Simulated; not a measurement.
# Li: response to strain

Aim: deform Li (equal xx and yy strain of -2 %) and compute stress, forces and field gradients with LAPW, PAW and all-electron datasets made for the crystal.

Method: DFT PBE, scalar-relativistic.

## 1. The starting structure

The structure is cubic, space group Im-3m (No. 229). The conventional cell has a = 3.500 Å, b = 3.500 Å, c = 3.500 Å, α = 90.00°, β = 90.00°, γ = 90.00°. Around Li (site symmetry m-3m) lie 8 Li at 3.03 Å.

Structure file:

```xyz
1
Lattice="-1.7500 1.7500 1.7500 1.7500 -1.7500 1.7500 1.7500 1.7500 -1.7500" Properties=species:S:1:pos:R:3 pbc="T T T"
Li    0.0000    0.0000    0.0000
```

## 2. After the deformation

Space group Im-3m before, I4/mmm after.

## 3. LAPW, all electrons

Input file input.yaml:

```yaml
crystal:
  lattice:
    - [-1.715, 1.715, 1.75]
    - [1.715, -1.715, 1.75]
    - [1.715, 1.715, -1.75]
  atoms:
    - { symbol: Li, position: [0.0, 0.0, 0.0] }
kpoints:
  mp_grid: { grid: [15, 15, 15] }
  band_path:
    path:
      - [0.0, 0.0, 0.0]
      - [0.0, 0.0, 0.5]
      - [0.25, 0.25, 0.25]
      - [0.0, 0.5, 0.0]
      - [0.0, 0.0, 0.0]
      - [0.5, 0.5, -0.5]
      - [0.4901, 0.5099, -0.4901]
      - [-0.4901, 0.4901, 0.4901]
      - [0.0, 0.0, 0.0]
    npoints: 5
scf:
  occupations: { method: fermi_dirac, width: 0.08 }
hamiltonian:
  xc: pbe
  pseudopotentials: { kind: all_electron, lapw: { basis_error: 0.00025 } }
output:
  forces: true
  stress: true
  eigenvalues: true
```

Launch:

```sh
$ dft run input.yaml --threads 1 --pin off --max-ram 3072MiB --backend cpu --events-out ev --progress --plain --runs-dir out
```

Log (excerpt; [...] marks lines left out):

```text
LAPW: plane waves up to 4.906 Å⁻¹, error target 2.5e-4 eV per atom; small_component_spin mean_spin; Li in spheres of 1.495 Å, 3 of its electrons in bands, Dirac shells []
[...]
Pseudopotentials: kind: all_electron
Pseudopotential: Li, LAPW, valence charge 3, Koelling and Harmon's equation, gaussian nucleus
Functional definition: PBE
[...]
Crystal: 1 atoms, lattice volume = 20.589 Å³
Basis set: ecut = 91.72032416475629 eV, 43 PW (Γ), exchange–correlation at level 2
Bands: 6, of which v1, the nominal top of the filled ones, is band 2 counted from 1 (1 counted from 0)
Symmetry: 16 space group operations
Space group: I4/mmm (ITA 139), of the structure as read, at distance tolerance 2.7e-5 Å
k-points: 288 of 3375
[...]
SCF iter   1: F=—  HF=-204.690670 eV  |F-HF|=—  |Δ(HF+E_count)|=         —  Δρ=1.74e-3  dr2=5.55e-4  ethr=1.85e-5  ⟨swp⟩=4.1  Hψ=14874  notcnv=0
[...]
SCF iter   4: F=-204.689880 eV  HF=-204.689880 eV  |F-HF|=1.49e-9  |Δ(HF+E_count)|=   4.86e-8  Δρ=1.44e-6  dr2=3.76e-10  ethr=9.63e-9  ⟨swp⟩=2.0  Hψ=4808  notcnv=0
[...]
NSCF: frozen V_eff on 41 k-points
SCF converged after 4 iterations
Free energy (F): -204.689880 eV
[...]
E sigma→0 (E₀):  -204.684478 eV
Entropy (-TS):   -0.010802 eV (-10.802 meV/atom)
Fermi energy:    0.887422 eV
[...]
--- Forces (eV/Å), atoms counted from 1 ---
  atom   1  Li     0.00000000    -0.00000000    -0.00000000
[...]
--- Stress (GPa, compression-positive) ---
       -0.225684      -0.000000      -0.000000
       -0.000000      -0.225684       0.000000
       -0.000000       0.000000      -0.176719
  P = ⅓ Tr σ = -0.2094 GPa (-2.094 kbar)
--- Band table (eV; the first three rows and the last of 288) ---
  k-point 0: bands = ["-45.6793", "-2.6910", "15.2357", "15.3342", "15.3342", "19.8926"]
[...]
```

Wall time 4 s (1 thread of Intel Xeon Platinum 8488C (Sapphire Rapids), shared host); peak memory 0.27 GiB.

This run gives: pressure -0.21 GPa; no gap.

## 4. Frozen-core PAW

Input file input.yaml:

```yaml
crystal:
  lattice:
    - [-1.715, 1.715, 1.75]
    - [1.715, -1.715, 1.75]
    - [1.715, 1.715, -1.75]
  atoms:
    - { symbol: Li, position: [0.0, 0.0, 0.0] }
kpoints:
  mp_grid: { grid: [15, 15, 15] }
scf:
  occupations: { method: fermi_dirac, width: 0.08 }
hamiltonian:
  xc: pbe
  pseudopotentials: { kind: paw }
output:
  forces: true
  stress: true
  eigenvalues: true
  efg: { contact_densities: true }
```

Launch:

```sh
$ dft run input.yaml --threads 1 --pin off --max-ram 3072MiB --backend cpu --events-out ev --progress --plain --runs-dir out
```

Log (excerpt; [...] marks lines left out):

```text
[...]
Pseudopotentials: kind: paw
Pseudopotential: Li, paw, valence charge 3, recommended cutoff 420 eV (normal)
[... 1 set-up line as earlier in the session ...]
[...]
Crystal: 1 atoms, lattice volume = 20.589 Å³
Basis set: ecut = 420 eV, 381 PW (Γ), exchange–correlation on 40×40×40 points (8 copies of the dense FFT grid, shifted against one another)
Bands: 6, of which v1, the nominal top of the filled ones, is band 2 counted from 1 (1 counted from 0)
[... 2 set-up lines as earlier in the session ...]
k-points: 288 of 3375
[...]
SCF iter   1: F=—  HF=-204.690880 eV  |F-HF|=—  |Δ(HF+E_count)|=         —  Δρ=1.48e-4  dr2=3.71e-6  ethr=1.77e-3  ⟨swp⟩=4.0  Hψ=13509  notcnv=0
[...]
SCF iter   6: F=-204.690869 eV  HF=-204.690869 eV  |F-HF|=5.68e-14  |Δ(HF+E_count)|=  1.14e-13  Δρ=3.05e-9  dr2=1.48e-15  ethr=1.00e-12  ⟨swp⟩=1.1  Hψ=4509  notcnv=0
[...]
SCF converged after 6 iterations
Free energy (F): -204.690869 eV
[...]
E sigma→0 (E₀):  -204.685469 eV
Entropy (-TS):   -0.010799 eV (-10.799 meV/atom)
Fermi energy:    1.000749 eV
[...]
--- Forces (eV/Å), atoms counted from 1 ---
  atom   1  Li     0.00000000    -0.00000000    -0.00000000
[...]
--- Stress (GPa, compression-positive) ---
       -0.230792      -0.000000      -0.000000
       -0.000000      -0.230792       0.000000
       -0.000000       0.000000      -0.181829
  P = ⅓ Tr σ = -0.2145 GPa (-2.145 kbar)
--- PAW observables at the nuclei: V_zz in 10²¹ V/m², potentials from the cell's mean, atoms counted from 1 ---
  atom   1  Li V_zz =    -0.001003   η = 0.0000   by run symmetry: allowed
            electrostatic potential = -161.325184 V   contact ρ = 94.746667 e/Å³
--- Band table (eV; the first three rows and the last of 288) ---
  k-point 0: bands = ["-45.5683", "-2.5796", "15.3483", "15.4468", "15.4468", "19.9952"]
[...]
```

Run time: 1.8 s. Hardware: 1 thread of Intel Xeon Platinum 8488C (Sapphire Rapids), shared host; peak memory 0.37 GiB.

Read from it: pressure -0.21 GPa; no gap.

## 5. Datasets made for this crystal

input.yaml, as its differences from that of step 4:

```diff
@@ -13,3 +13,3 @@
   xc: pbe
-  pseudopotentials: { kind: paw }
+  pseudopotentials: { kind: all_electron, datasets: crystal }
 output:
```

Launch:

```sh
$ dft run input.yaml --threads 1 --pin off --max-ram 3072MiB --backend cpu --events-out ev --progress --plain --runs-dir out
```

Log (excerpt; [...] marks lines left out):

```text
[...]
[... 1 set-up line as earlier in the session ...]
Pseudopotential: Li, paw, valence charge 1, recommended cutoff 100 eV (normal), Koelling and Harmon's equation, gaussian nucleus
[... 1 set-up line as earlier in the session ...]
[...]
Crystal: 1 atoms, lattice volume = 20.589 Å³
Basis set: ecut = 100 eV, 43 PW (Γ), exchange–correlation on 20×20×20 points (8 copies of the dense FFT grid, shifted against one another)
Bands: 5, of which v1, the nominal top of the filled ones, is band 1 counted from 1 (0 counted from 0)
[... 2 set-up lines as earlier in the session ...]
k-points: 288 of 3375
[...]
SCF iter   1: F=—  HF=-204.681030 eV  |F-HF|=—  |Δ(HF+E_count)|=         —  Δρ=2.51e-3  dr2=1.46e-3  ethr=1.39e-4  ⟨swp⟩=3.4  Hψ=9600  notcnv=0
[...]
Past the cutoffs: a stress includes 0.0001 GPa for waves and charges beyond them, in addition to the slope of what the spheres take
In the spheres:  the bands' charges fall short by 2.8e-6 e at most (sound up to 1e-3)
Fermi energy:    0.887428 eV
[...]
  The terms above E_closure are by the made datasets' own strengths, without shells solved beside the bands.
--- Forces (eV/Å), atoms counted from 1 ---
  atom   1  Li     0.00000000    -0.00000000    -0.00000000
[...]
--- Stress (GPa, compression-positive) ---
       -0.226433      -0.000000      -0.000000
       -0.000000      -0.226433      -0.000000
       -0.000000      -0.000000      -0.177463
  P = ⅓ Tr σ = -0.2101 GPa (-2.101 kbar)
--- PAW observables at the nuclei: V_zz in 10²¹ V/m², potentials from the cell's mean, atoms counted from 1 ---
  atom   1  Li V_zz =    -0.001503   η = 0.0000   by run symmetry: allowed
            electrostatic potential = -161.327942 V   contact ρ = 94.751267 e/Å³
--- Band table (eV; the first three rows and the last of 288) ---
  k-point 0: bands = ["-2.6910", "15.2350", "15.3335"]
[...]
```

Wall time 2.4 s (1 thread of Intel Xeon Platinum 8488C (Sapphire Rapids), shared host); peak memory 0.28 GiB.

Result: pressure -0.21 GPa; no gap.

## 6. Stress and forces compared

Stress (GPa, compression positive):

```
          method     xx     yy     zz    yz    xz    xy
            LAPW  -0.23  -0.23  -0.18  0.00  0.00  0.00
             PAW  -0.23  -0.23  -0.18  0.00  0.00  0.00
crystal datasets  -0.23  -0.23  -0.18  0.00  0.00  0.00
```

| method | pressure (GPa) | SCF cycles, all passes |
| --- | --- | --- |
| LAPW | -0.21 | 4 |
| PAW | -0.21 | 6 |
| crystal datasets | -0.21 | 5 |

## 7. Results

```
                                 quantity                                              value
                                 pressure  LAPW -0.21, PAW -0.21, crystal datasets -0.21 GPa
largest shear or deviatoric stress (LAPW)                                           0.03 GPa
```

In words: The largest part of the stress beyond the pressure is 0.03 GPa in size, in the zz component. No run of the undeformed cell stands beside it, so the pressure holds what the given cell had before the change. PAW: stress within 0.01 GPa of LAPW. Crystal datasets: stress within 0.01 GPa of LAPW.
